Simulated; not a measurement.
# C2H3BFN: a spread of methods and bases, part 2 of 2

Gaussian basis; the settings change from run to run. Earlier steps stand in the parts before.

## (7) wB97M-V/def2-TZVP

This run has charge -1, multiplicity 2, restricted open-shell orbitals, coordinates scaled by 0.92, a grid of angular degree 11, high accuracy, the search for lower states set to full.

in.yaml reads:

```yaml
crystal:
  periodic: [false, false, false]
  atoms:
    - {symbol: F, position_ang: [-0.516316, 0.463578, 1.998469]}
    - {symbol: C, position_ang: [0.144578, 0.822750, 1.003894]}
    - {symbol: C, position_ang: [0.138591, 0.175842, -0.017971]}
    - {symbol: B, position_ang: [0.330810, -0.335573, -1.294031]}
    - {symbol: N, position_ang: [-0.409205, -0.912417, -0.459858]}
    - {symbol: H, position_ang: [0.652391, 1.664415, 1.146013]}
    - {symbol: H, position_ang: [0.727521, -0.377484, -2.304031]}
    - {symbol: H, position_ang: [-0.983731, -1.553641, -0.123820]}
basis:
  gaussian: {orbitals: def2-TZVP, final_grid: {core_spheres: 5, valence_spheres: 4, degree: 11}}
total_charge: -1
magnetization: {spin_polarized: false, initial_magnetization: 1}
hamiltonian: {xc: {name: wB97M-V}}
accuracy: high
scf: {lower_state_search: full}
output: {forces: true}
```

Run with:

```console
> dft run in.yaml --threads 2 --pin off --events-out ev --progress --plain --max-ram 4352MiB
```

Output, shortened:

```text
Functional definition: wB97M-V
  name "wB97M-V"
  cite "Mardirossian & Head-Gordon, J. Chem. Phys. 144, 214110 (2016) doi:10.1063/1.4952647"
  cite "Becke, J. Chem. Phys. 107, 8554 (1997) doi:10.1063/1.475007"
  cite "Vydrov & Van Voorhis, J. Chem. Phys. 133, 244103 (2010) doi:10.1063/1.3521275"
  # Of w^i u^j: cxij and so on, Table III.
[...]
  gx(w, u) = 1 - cx + cx01*u + cx10*w
  gss(w, u) = css00 + css04*u^4 + css10*w + css20*w^2 + css43*w^4*u^3
  gos(w, u) = cos00 + cos10*w + (cos20 + cos21*u)*w^2 + (cos60 + cos61*u)*w^6
[...]
      + integral(e_c_pw_mod_opposite_spin*gos(b97_w_opposite, b97_u_opposite)) + vv10(b, c)
2982 factors; integrals over basis functions are off by at most 4.3e-9 eV
374 factors; integrals over basis functions are off by at most 1.4e-9 eV
[...]
mean field -7000.39236926 eV, -257.2596745340 hartree, gradient 3.6e-8 eV, S^2 0.750000; 12 other end points of the search recorded, 0 dependent functions left out
[...]
reference -7000.39237274 eV, -257.2596746619 hartree; 19, 18 occupied and 154, 155 virtual orbitals, 2982 factors
Total energy: -7000.39237274 eV, -257.2596746619 hartree
Atom 0 at    -0.516316     0.463578     1.998469 Å, force    -4.390160    -2.109266     7.049707 eV/Å
Atom 1 at     0.144578     0.822750     1.003894 Å, force     1.928216     3.721258     1.379747 eV/Å
Atom 2 at     0.138591     0.175842    -0.017971 Å, force     1.472332     0.399468    -2.857218 eV/Å
Atom 3 at     0.330810    -0.335573    -1.294031 Å, force     5.551718     2.888991    -8.563308 eV/Å
Atom 4 at    -0.409205    -0.912417    -0.459858 Å, force    -5.103855    -5.366235     3.543521 eV/Å
Atom 5 at     0.652391     1.664415     1.146013 Å, force     2.171632     3.610032     0.624280 eV/Å
Atom 6 at     0.727521    -0.377484    -2.304031 Å, force     1.190972    -0.076409    -2.952835 eV/Å
Atom 7 at    -0.983731    -1.553641    -0.123820 Å, force    -2.820855    -3.067840     1.776106 eV/Å
Dipole moment:    -0.508787    -0.042773     1.139898 e Å
```

It took 2.8 min on 2 threads of Intel Xeon Platinum 8488C, shared host; peak memory 0.98 GiB.

Largest force 10.607 eV/Å.

## (8) BLYP/6-31G

Options: D3(BJ) with three-body dispersion, relativity set to none, high accuracy.

in.yaml reads:

```yaml
crystal:
  periodic: [false, false, false]
  atoms:
    - {symbol: F, position_ang: [-0.561213, 0.503889, 2.172248]}
    - {symbol: C, position_ang: [0.157150, 0.894293, 1.091189]}
    - {symbol: C, position_ang: [0.150643, 0.191133, -0.019534]}
    - {symbol: B, position_ang: [0.359576, -0.364754, -1.406556]}
    - {symbol: N, position_ang: [-0.444788, -0.991758, -0.499845]}
    - {symbol: H, position_ang: [0.709121, 1.809147, 1.245667]}
    - {symbol: H, position_ang: [0.790784, -0.410309, -2.504382]}
    - {symbol: H, position_ang: [-1.069273, -1.688740, -0.134587]}
basis:
  gaussian: {orbitals: 6-31G}
hamiltonian: {xc: {name: BLYP}, dispersion: d3bjatm, pseudopotentials: {relativity: none}}
accuracy: high
output: {forces: true}
```

Launched as before.

Output, shortened:

```text
Functional definition: BLYP
  name "BLYP"
  cite "Becke, Phys. Rev. A 38, 3098 (1988) doi:10.1103/PhysRevA.38.3098"
  cite "Lee, Yang & Parr, Phys. Rev. B 37, 785 (1988) doi:10.1103/PhysRevB.37.785"
[...]
1293 factors; integrals over basis functions are off by at most 4.8e-9 eV
[...]
mean field -7000.19920220 eV, -257.2525757754 hartree, gradient 1.3e-8 eV, S^2 0.000000; 0 other end points of the search recorded, 0 dependent functions left out
[...]
reference -7000.19924704 eV, -257.2525774233 hartree; 18, 18 occupied and 33, 33 virtual orbitals, 1293 factors
Total energy: -7000.47814241 eV, -257.2628266391 hartree
Atom 0 at    -0.561213     0.503889     2.172248 Å, force    -1.392317    -0.692123     2.198273 eV/Å
Atom 1 at     0.157150     0.894293     1.091189 Å, force     1.155966     1.056811    -1.052161 eV/Å
Atom 2 at     0.150643     0.191133    -0.019534 Å, force     0.694823     1.075986     0.073594 eV/Å
Atom 3 at     0.359576    -0.364754    -1.406556 Å, force     0.805576     0.273211    -1.475848 eV/Å
Atom 4 at    -0.444788    -0.991758    -0.499845 Å, force    -1.181045    -1.620581     0.208145 eV/Å
Atom 5 at     0.709121     1.809147     1.245667 Å, force     0.174509     0.263039     0.006441 eV/Å
Atom 6 at     0.790784    -0.410309    -2.504382 Å, force     0.007401    -0.000367    -0.018178 eV/Å
Atom 7 at    -1.069273    -1.688740    -0.134587 Å, force    -0.264913    -0.355976     0.059734 eV/Å
Dipole moment:    -0.037738    -0.241514    -0.297902 e Å
```

Wall time 2.1 s (2 threads of Intel Xeon Platinum 8488C, shared host).

Largest force 2.693 eV/Å, dipole 1.85 D.

## (9) B2PLYP/def2-TZVP

Options: charge -1, multiplicity 2, relativity set to none, high accuracy, the search for lower states set to light.

Edit in.yaml of step 8 so:

```diff
@@ -12,5 +12,7 @@
 basis:
-  gaussian: {orbitals: 6-31G}
-hamiltonian: {xc: {name: BLYP}, dispersion: d3bjatm, pseudopotentials: {relativity: none}}
+  gaussian: {orbitals: def2-TZVP}
+total_charge: -1
+magnetization: {spin_polarized: true, initial_magnetization: 1}
+hamiltonian: {xc: {name: B2PLYP}, pseudopotentials: {relativity: none}}
 accuracy: high
-output: {forces: true}
+scf: {lower_state_search: light}
```

Launched as before.

Output, shortened:

```text
Functional definition: B2PLYP
  name "B2PLYP"
  cite "Grimme, J. Chem. Phys. 124, 034108 (2006) doi:10.1063/1.2148954"
  cite "Becke, Phys. Rev. A 38, 3098 (1988) doi:10.1103/PhysRevA.38.3098"
  cite "Lee, Yang & Parr, Phys. Rev. B 37, 785 (1988) doi:10.1103/PhysRevB.37.785"
[...]
3013 factors; integrals over basis functions are off by at most 6.4e-9 eV
[...]
mean field -6992.52721459 eV, -256.9706354310 hartree, gradient 8.9e-8 eV, S^2 0.756683; 2 other end points of the search recorded, 0 dependent functions left out
5 core orbitals not correlated: weight in the atoms' cores, before any rotation towards them, 1.000 or more for the frozen orbitals, at most 0.000 for the correlated occupied ones
reference -6992.52723958 eV, -256.9706363494 hartree; 14, 13 occupied and 154, 155 virtual orbitals, 3013 factors
second order -28.47083037 eV of doubles, -0.00000000 eV of singles
Total energy: -7000.21436378 eV, -257.2531329531 hartree
```

It took 18 s on 2 threads of Intel Xeon Platinum 8488C, shared host; peak memory 0.94 GiB.

⟨S²⟩ 0.757.

## (10) HSE06/aug-cc-pVTZ

Set apart from the defaults: a grid of angular degree 47, D3(BJ) with three-body dispersion, the search for lower states set to light.

Edit in.yaml of step 9 so:

```diff
@@ -12,7 +12,5 @@
 basis:
-  gaussian: {orbitals: def2-TZVP}
-total_charge: -1
-magnetization: {spin_polarized: true, initial_magnetization: 1}
-hamiltonian: {xc: {name: B2PLYP}, pseudopotentials: {relativity: none}}
-accuracy: high
+  gaussian: {orbitals: aug-cc-pVTZ, final_grid: {core_spheres: 20, valence_spheres: 16, degree: 47}}
+hamiltonian: {xc: {name: HSE06}, dispersion: d3bjatm}
 scf: {lower_state_search: light}
+output: {forces: true}
```

The command is unchanged.

Output, shortened:

```text
Functional definition: HSE06
  name "HSE06"
  cite "Heyd, Scuseria & Ernzerhof, J. Chem. Phys. 118, 8207 (2003) doi:10.1063/1.1564060"
  cite "Krukau, Vydrov, Izmaylov & Scuseria, J. Chem. Phys. 125, 224106 (2006) doi:10.1063/1.2404663"
  cite "Heyd & Scuseria, J. Chem. Phys. 120, 7274 (2004) doi:10.1063/1.1668634"
  cite "Ernzerhof & Perdew, J. Chem. Phys. 109, 3313 (1998) doi:10.1063/1.476928"
  cite "Perdew, Burke & Ernzerhof, Phys. Rev. Lett. 77, 3865 (1996) doi:10.1103/PhysRevLett.77.3865"
  parent pbe
[...]
  # The whole range is PBE's own exchange, as in plane waves. The composition of these papers is wPBEh.
[...]
1237 factors; their error is unknown
130 factors; integrals over basis functions are off by at most 1.7e-6 eV
[...]
mean field -6998.57052771 eV, -257.1927230920 hartree, gradient 4.4e-5 eV, S^2 0.000000; 0 other end points of the search recorded, 0 dependent functions left out
[...]
reference -6998.57058775 eV, -257.1927252984 hartree; 18, 18 occupied and 281, 281 virtual orbitals, 1237 factors
Total energy: -6998.65248479 eV, -257.1957349589 hartree
Atom 0 at    -0.561213     0.503889     2.172248 Å, force    -0.015919    -0.012292     0.017681 eV/Å
Atom 1 at     0.157150     0.894293     1.091189 Å, force     0.038340     0.057561     0.002224 eV/Å
Atom 2 at     0.150643     0.191133    -0.019534 Å, force    -0.002455    -0.007631    -0.006440 eV/Å
Atom 3 at     0.359576    -0.364754    -1.406556 Å, force     0.059056     0.041874    -0.073119 eV/Å
Atom 4 at    -0.444788    -0.991758    -0.499845 Å, force    -0.062668    -0.065703     0.042527 eV/Å
Atom 5 at     0.709121     1.809147     1.245667 Å, force    -0.013093    -0.021143    -0.003116 eV/Å
Atom 6 at     0.790784    -0.410309    -2.504382 Å, force    -0.008064     0.000902     0.020647 eV/Å
Atom 7 at    -1.069273    -1.688740    -0.134587 Å, force     0.004803     0.006434    -0.000405 eV/Å
Dipole moment:    -0.025150    -0.255012    -0.349295 e Å
```

Run time: 9.5 s. Hardware: 2 threads of Intel Xeon Platinum 8488C, shared host; peak memory 0.98 GiB.

Largest force 0.103 eV/Å, dipole 2.08 D.

## (11) All runs side by side

| level | charge | multiplicity | geometry | functions | energy (eV) | time |
| --- | --- | --- | --- | --- | --- | --- |
| wPBEh/cc-pVTZ-DK | 0 | 1 | relaxed | 192 | -7003.647 | 3.4 s |
| B2GP-PLYP/aug-cc-pVTZ | -1 | 2 | relaxed, point charge | 299 | -6998.228 | 37 s |
| B3LYP5/x2c-TZVPPall | 1 | 2 | relaxed | 197 | -6999.244 | 4.1 s |
| PBE0-DH/cc-pVDZ | 0 | 1 | relaxed, point charge | 85 | -6995.947 | 1.4 s |
| wB97X/pcseg-2 | 0 | 1 | relaxed | 192 | -7005.076 | 12 s |
| wB97M-V/def2-TZVP | -1 | 2 | scaled | 173 | -7000.392 | 2.8 min |
| BLYP/6-31G | 0 | 1 | relaxed | 51 | -7000.478 | 2.1 s |
| B2PLYP/def2-TZVP | -1 | 2 | relaxed | 173 | -7000.214 | 18 s |
| HSE06/aug-cc-pVTZ | 0 | 1 | relaxed | 299 | -6998.652 | 9.5 s |

## (12) Results

The summary covers parts 1 to 2.

| quantity | value |
| --- | --- |
| runs | 9 |
| quickest | PBE0-DH/cc-pVDZ, 1.4 s |
| slowest | wB97M-V/def2-TZVP, 2.8 min |
| spread of total energies, same state and geometry | 6.4 eV |
| dipole, same state and geometry | 1.85 to 2.11 D |

Run time spans a factor of 122, from PBE0-DH/cc-pVDZ to wB97M-V/def2-TZVP. The jobs differ in tasks and options as well as level. The totals spread over 6 eV; they can't be compared across methods or bases. At the PBE0-D4/def2-TZVP geometry and in the same state, runs without warnings or point charges leave forces up to 2.69 eV/Å (BLYP/6-31G). At that geometry and state the dipole changes by 14 % between the lowest and highest value.
